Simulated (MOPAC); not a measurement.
**C6H10O4 (diethyl oxalate): PM6**

What is the adiabatic ionisation energy of C6H10O4 (diethyl oxalate) at PM6? 

The calculation is run with MOPAC 23.2.5.

3 further runs of the same task are left out: 3 set aside as unsound or not needed.

**The experiment to reproduce.**

From CRC Handbook of Chemistry and Physics, for the gas at 298.15 K: heat of formation -177.3 kcal/mol.

How close the calculation comes is told below.

### 1 The molecule

The species is C6H10O4 (20 atoms), meant as a singlet with charge 0. As SMILES, `CCOC(=O)C(=O)OCC`. All atoms were displaced at random from a relaxed shape. The run starts from this shape.

Some bond lengths: C1–C2 1.520 Å, C2–O3 1.423 Å, O3–C4 1.332 Å, C4–O5 1.197 Å, C4–C6 1.541 Å, C6–O7 1.211 Å, C6–O8 1.292 Å, O8–C9 1.431 Å, C9–C10 1.542 Å, C1–H11 1.084 Å, C1–H12 1.086 Å, C1–H13 1.084 Å, C2–H14 1.078 Å, C2–H15 1.110 Å, C9–H16 1.078 Å, C9–H17 1.097 Å. Some angles: C1–C2–O3 111.7°, C2–O3–C4 116.2°, O3–C4–O5 126.0°, O3–C4–C6 111.2°, O5–C4–C6 122.8°, C4–C6–O7 122.5°, C4–C6–O8 111.1°, O7–C6–O8 126.4°, C6–O8–C9 118.2°, O8–C9–C10 111.0°.

### 2 A geometry optimisation at PM6

run.mop

```
GNORM=0.02 EF BONDS CYCLES=300 DISP GRADIENTS PM6 THREADS=1 AUX(PRECISION=6)

CCOC(=O)C(=O)OCC
C -1.891302 1 -0.997660 1 2.848386 1
C -1.369427 1 0.419957 1 2.682455 1
O -0.294423 1 0.479893 1 1.751509 1
C -0.632912 1 0.553598 1 0.464880 1
O -1.748282 1 0.598692 1 0.032077 1
C 0.615197 1 0.626356 1 -0.435534 1
O 1.738290 1 0.691315 1 0.011934 1
O 0.287213 1 0.619065 1 -1.684904 1
C 1.333631 1 0.671044 1 -2.660197 1
C 1.927410 1 -0.730625 1 -2.908608 1
H -1.095462 1 -1.684262 1 3.114525 1
H -2.647406 1 -1.035419 1 3.626888 1
H -2.343829 1 -1.325555 1 1.919685 1
H -2.163008 1 1.084744 1 2.382364 1
H -0.929962 1 0.788517 1 3.632232 1
H 0.884958 1 1.059610 1 -3.560599 1
H 2.124745 1 1.340122 1 -2.299038 1
H 1.138695 1 -1.435506 1 -3.202317 1
H 2.675868 1 -0.646715 1 -3.711236 1
H 2.403667 1 -1.081421 1 -2.011977 1
```

Run with:

```console
$ mopac run.mop
```

run.out:

```text
MOPAC v23.2.5
PM6 CALCULATION RESULTS
[...]
 *  GNORM      - EXIT WHEN GRADIENT NORM DROPS BELOW 0.020
[...]
           Empirical Formula: C6 H10 O4  =    20 atoms
      MOLECULAR POINT GROUP   :   C2
[...]
 CYCLE:     1 TIME:   0.008 TIME LEFT:  2.00D  GRAD.:   145.152 HEAT: -163.3285
[...]
 CYCLE:   261 TIME:   0.008 TIME LEFT:  2.00D  GRAD.:     0.075 HEAT: -174.5210
[...]
     SCF FIELD WAS ACHIEVED
[...]
                              SUM =       -174.52097 KCAL/MOL = FINAL HEAT OF FORMATION
          TOTAL ENERGY            =      -2037.14328 EV
          ELECTRONIC ENERGY       =      -9293.36618 EV
          CORE-CORE REPULSION     =       7256.22289 EV
          COSMO AREA              =        185.41 SQUARE ANGSTROMS
          COSMO VOLUME            =        176.79 CUBIC ANGSTROMS
          GRADIENT NORM           =          0.07539          =       0.01686 PER ATOM
          IONIZATION POTENTIAL    =         10.740465 EV
          HOMO LUMO ENERGIES (EV) =        -10.740 -0.150
          NO. OF FILLED LEVELS    =         29
          MOLECULAR WEIGHT        =        146.1426         POINT GROUP:  C2
[...]
                             CARTESIAN COORDINATES
   1    C       -1.706723678    -0.331011201     3.270647889
   2    C       -1.742249430     0.851051833     2.329902673
   3    O       -0.601040214     0.786970663     1.403056939
   4    C       -0.654116657    -0.115075894     0.388622429
   5    O       -1.570818803    -0.855484101     0.154556791
   6    C        0.680861382    -0.039025003    -0.382597398
   7    O        1.659869751    -0.705314182    -0.180345542
   8    O        0.545459297     0.898465302    -1.356535589
   9    C        1.671403295     1.099496620    -2.282455378
  10    C        1.721399960    -0.034408301    -3.280168049
  11    H       -0.719991546    -0.447321703     3.740131828
  12    H       -2.446300736    -0.226947787     4.074415629
  13    H       -1.925298447    -1.273125510     2.744397255
[...]
              NET ATOMIC CHARGES AND DIPOLE CONTRIBUTIONS
  ATOM NO.   TYPE          CHARGE      No. of ELECS.   s-Pop       p-Pop
    1          C          -0.528631        4.5286     1.08942     3.43921
    2          C           0.052874        3.9471     1.10743     2.83970
    3          O          -0.423321        6.4233     1.84839     4.57493
    4          C           0.535530        3.4645     1.11807     2.34640
    5          O          -0.443969        6.4440     1.84987     4.59410
    6          C           0.535482        3.4645     1.11808     2.34643
    7          O          -0.443754        6.4438     1.84988     4.59387
    8          O          -0.423507        6.4235     1.84840     4.57511
    9          C           0.052781        3.9472     1.10747     2.83975
   10          C          -0.528482        4.5285     1.08943     3.43905
   11          H           0.175983        0.8240     0.82402
   12          H           0.169548        0.8305     0.83045
[...]
 DIPOLE           X         Y         Z       TOTAL
 POINT-CHG.    -0.117     2.417     0.044     2.420
 HYBRID         0.010    -0.253    -0.005     0.254
 SUM           -0.107     2.163     0.039     2.166
[...]
 * JOB ENDED NORMALLY *
[...]
```

Run time: 2.1 s. Hardware: 1 thread of AMD EPYC 7R43 (Zen 3), shared host.

The path in brief:

| step | energy from the first frame kept (eV) | largest force (eV/Å) |
| --- | --- | --- |
| 0 | 0.0000 | 3.7585 |
| 11 | -0.3336 | 0.2239 |
| 22 | -0.3393 | 0.0229 |
| 33 | -0.3425 | 0.0229 |
| 44 | -0.3429 | 0.0096 |
| 55 | -0.3431 | 0.0126 |
| 66 | -0.3433 | 0.0037 |
| 77 | -0.3435 | 0.0047 |
| 88 | -0.3436 | 0.0058 |
| 99 | -0.3437 | 0.0020 |
| 110 | -0.3437 | 0.0015 |
| 121 | -0.3439 | 0.0133 |
| 132 | -0.3527 | 0.1969 |
| 143 | -0.3655 | 0.0785 |
| 154 | -0.4386 | 0.2612 |
| 165 | -0.4673 | 0.1407 |
| 176 | -0.4809 | 0.1213 |
| 187 | -0.4851 | 0.0196 |
| 198 | -0.4852 | 0.0051 |
| 209 | -0.4851 | 0.0804 |
| 220 | -0.4853 | 0.0027 |
| 231 | -0.4854 | 0.0016 |
| 242 | -0.4854 | 0.0008 |
| 253 | -0.4854 | 0.0008 |
| 260 | -0.4854 | 0.0016 |

After the run. Some bond lengths: C1–C2 1.511 Å, C2–O3 1.472 Å, O3–C4 1.359 Å, C4–O5 1.201 Å, C4–C6 1.544 Å, C6–O7 1.201 Å, C6–O8 1.359 Å, O8–C9 1.472 Å, C9–C10 1.511 Å, C1–H11 1.099 Å, C1–H12 1.097 Å, C1–H13 1.101 Å, C2–H14 1.104 Å, C2–H15 1.106 Å, C9–H16 1.106 Å, C9–H17 1.104 Å. Some angles: C1–C2–O3 109.9°, C2–O3–C4 118.0°, O3–C4–O5 125.8°, O3–C4–C6 107.9°, O5–C4–C6 126.4°, C4–C6–O7 126.4°, C4–C6–O8 107.8°, O7–C6–O8 125.8°, C6–O8–C9 118.0°, O8–C9–C10 109.8°.

### 3 The doublet cation: a structure relaxation at PM6

run.mop

```
PM6 DOUBLET UHF GNORM=0.05 CYCLES=300 CHARGE=1 DISP AUX(PRECISION=6) T=10M THREADS=1
C6H10O4

C     -1.706724 1    -0.331011 1     3.270648 1
C     -1.742249 1     0.851052 1     2.329903 1
O     -0.601040 1     0.786971 1     1.403057 1
C     -0.654117 1    -0.115076 1     0.388622 1
O     -1.570819 1    -0.855484 1     0.154557 1
C      0.680861 1    -0.039025 1    -0.382597 1
O      1.659870 1    -0.705314 1    -0.180346 1
O      0.545459 1     0.898465 1    -1.356536 1
C      1.671403 1     1.099497 1    -2.282455 1
C      1.721400 1    -0.034408 1    -3.280168 1
H     -0.719992 1    -0.447322 1     3.740132 1
H     -2.446301 1    -0.226948 1     4.074416 1
H     -1.925298 1    -1.273126 1     2.744397 1
H     -2.669767 1     0.902581 1     1.733411 1
H     -1.533474 1     1.817831 1     2.825673 1
H      1.382950 1     2.069713 1    -2.729073 1
H      2.596600 1     1.195233 1    -1.687653 1
H      0.739795 1    -0.212739 1    -3.741082 1
H      2.434082 1     0.172290 1    -4.088323 1
H      2.029284 1    -0.978507 1    -2.804733 1
```

Run with:

```console
$ mopac run.mop
```

run.out, shortened:

```text
MOPAC v23.2.5
PM6 CALCULATION RESULTS
[...]
 *  GNORM      - EXIT WHEN GRADIENT NORM DROPS BELOW 0.050
[...]
           Empirical Formula: C6 H10 O4  =    20 atoms
      MOLECULAR POINT GROUP   :   C2
[...]
 CYCLE:     1 TIME:   0.020 TIME LEFT: 10.00M  GRAD.:   129.178 HEAT:  59.78582
[...]
 CYCLE:   135 TIME:   0.008 TIME LEFT:  9.98M  GRAD.:     0.048 HEAT:  44.33307
[...]
     SCF FIELD WAS ACHIEVED
[...]
                              SUM =         44.33307 KCAL/MOL = FINAL HEAT OF FORMATION
          TOTAL ENERGY            =      -2027.65288 EV
          ELECTRONIC ENERGY       =      -9169.71170 EV
          CORE-CORE REPULSION     =       7142.05882 EV
          COSMO AREA              =        188.85 SQUARE ANGSTROMS
          COSMO VOLUME            =        179.96 CUBIC ANGSTROMS
          GRADIENT NORM           =          0.04841          =       0.01082 PER ATOM
          IONIZATION POTENTIAL    =         14.667083 EV
          ALPHA SOMO LUMO (EV)    =        -14.667 -6.054
          BETA  SOMO LUMO (EV)    =        -16.344 -7.257
          NO. OF ALPHA ELECTRONS  =         29
          NO. OF BETA  ELECTRONS  =         28
          MOLECULAR WEIGHT        =        146.1426         POINT GROUP:  C2
[...]
                             CARTESIAN COORDINATES
[...]
              NET ATOMIC CHARGES AND DIPOLE CONTRIBUTIONS
  ATOM NO.   TYPE          CHARGE      No. of ELECS.   s-Pop       p-Pop
    1          C          -0.565487        4.5655     1.09036     3.47513
    2          C           0.073378        3.9266     1.13741     2.78921
    3          O          -0.303297        6.3033     1.84376     4.45954
    4          C           0.483948        3.5161     1.14157     2.37448
    5          O          -0.138695        6.1387     1.84883     4.28987
    6          C           0.484585        3.5154     1.14133     2.37408
    7          O          -0.138367        6.1384     1.84886     4.28951
    8          O          -0.303483        6.3035     1.84372     4.45976
    9          C           0.073601        3.9264     1.13744     2.78896
   10          C          -0.565589        4.5656     1.09037     3.47522
   11          H           0.200547        0.7995     0.79945
   12          H           0.219953        0.7800     0.78005
[...]
                    (S**2)  =    0.792172
[...]
 * JOB ENDED NORMALLY *
[...]
```

Wall time 1.5 s (1 thread of AMD EPYC 7R43 (Zen 3), shared host).

Steps, from the record of the run:

| step | energy from the first frame kept (eV) | largest force (eV/Å) |
| --- | --- | --- |
| 0 | 0.0000 | 3.2926 |
| 6 | -0.5191 | 1.0589 |
| 12 | -0.6040 | 0.2322 |
| 18 | -0.6385 | 0.2045 |
| 24 | -0.6432 | 0.0569 |
| 30 | -0.6461 | 0.0338 |
| 36 | -0.6482 | 0.0262 |
| 42 | -0.6534 | 0.0757 |
| 48 | -0.6573 | 0.0132 |
| 54 | -0.6581 | 0.0219 |
| 60 | -0.6619 | 0.0466 |
| 66 | -0.6654 | 0.0851 |
| 72 | -0.6667 | 0.0254 |
| 78 | -0.6681 | 0.0117 |
| 84 | -0.6683 | 0.0121 |
| 90 | -0.6686 | 0.0119 |
| 96 | -0.6693 | 0.0112 |
| 102 | -0.6696 | 0.0127 |
| 108 | -0.6699 | 0.0210 |
| 114 | -0.6701 | 0.0049 |
| 120 | -0.6700 | 0.0757 |
| 126 | -0.6701 | 0.0025 |
| 132 | -0.6701 | 0.0022 |
| 134 | -0.6701 | 0.0011 |

After the run. Some bond lengths: C1–C2 1.491 Å, C2–O3 1.531 Å, O3–C4 1.287 Å, C4–O5 1.171 Å, C6–O7 1.171 Å, C6–O8 1.287 Å, O8–C9 1.531 Å, C9–C10 1.491 Å, C1–H11 1.103 Å, C1–H12 1.111 Å, C1–H13 1.101 Å, C2–H14 1.104 Å, C2–H15 1.113 Å, C9–H16 1.113 Å, C9–H17 1.104 Å, C10–H18 1.103 Å. Some angles: C1–C2–O3 110.9°, C2–O3–C4 119.1°, O3–C4–O5 151.0°, O7–C6–O8 151.1°, C6–O8–C9 119.2°, O8–C9–C10 110.9°, C1–C2–H14 115.4°, C1–C2–H15 115.0°, O3–C2–H14 105.4°, O3–C2–H15 96.0°. A long bond or contact: C4–C6 1.951 Å.

### 4 Results

Level: PM6.

```
                                                               quantity            value
                                    run 1, PM6: total energy at the end     -74.86363 Eh
                                              run 1, PM6: dipole moment           2.17 D
                                                run 1, PM6: HOMO energy        -10.74 eV
                                                run 1, PM6: LUMO energy         -0.15 eV
                                              run 1, PM6: HOMO–LUMO gap         10.59 eV
                                          run 1, PM6: heat of formation  -174.5 kcal/mol
                                doublet cation: total energy at the end     -74.51487 Eh
                             doublet cation: HOMO energy (over α and β)        -14.67 eV
                             doublet cation: LUMO energy (over α and β)         -7.26 eV
                                      doublet cation: heat of formation    44.3 kcal/mol
                                                   doublet cation: ⟨S²⟩            0.792
adiabatic ionisation energy (to the doublet cation, no zero-point term)         9.490 eV
```

**Reading.** The adiabatic ionisation energy (to the doublet cation, no zero-point term) is 9.49 eV (916 kJ/mol). The optimisation (run 1, PM6) took 260 steps and changed the energy by -0.485 eV. The measured heat of formation at 298 K is -177.3 kcal/mol (CRC Handbook of Chemistry and Physics); the method is off by +2.8 kcal/mol. The optimisation (doublet cation) took 134 steps and changed the energy by -0.670 eV.
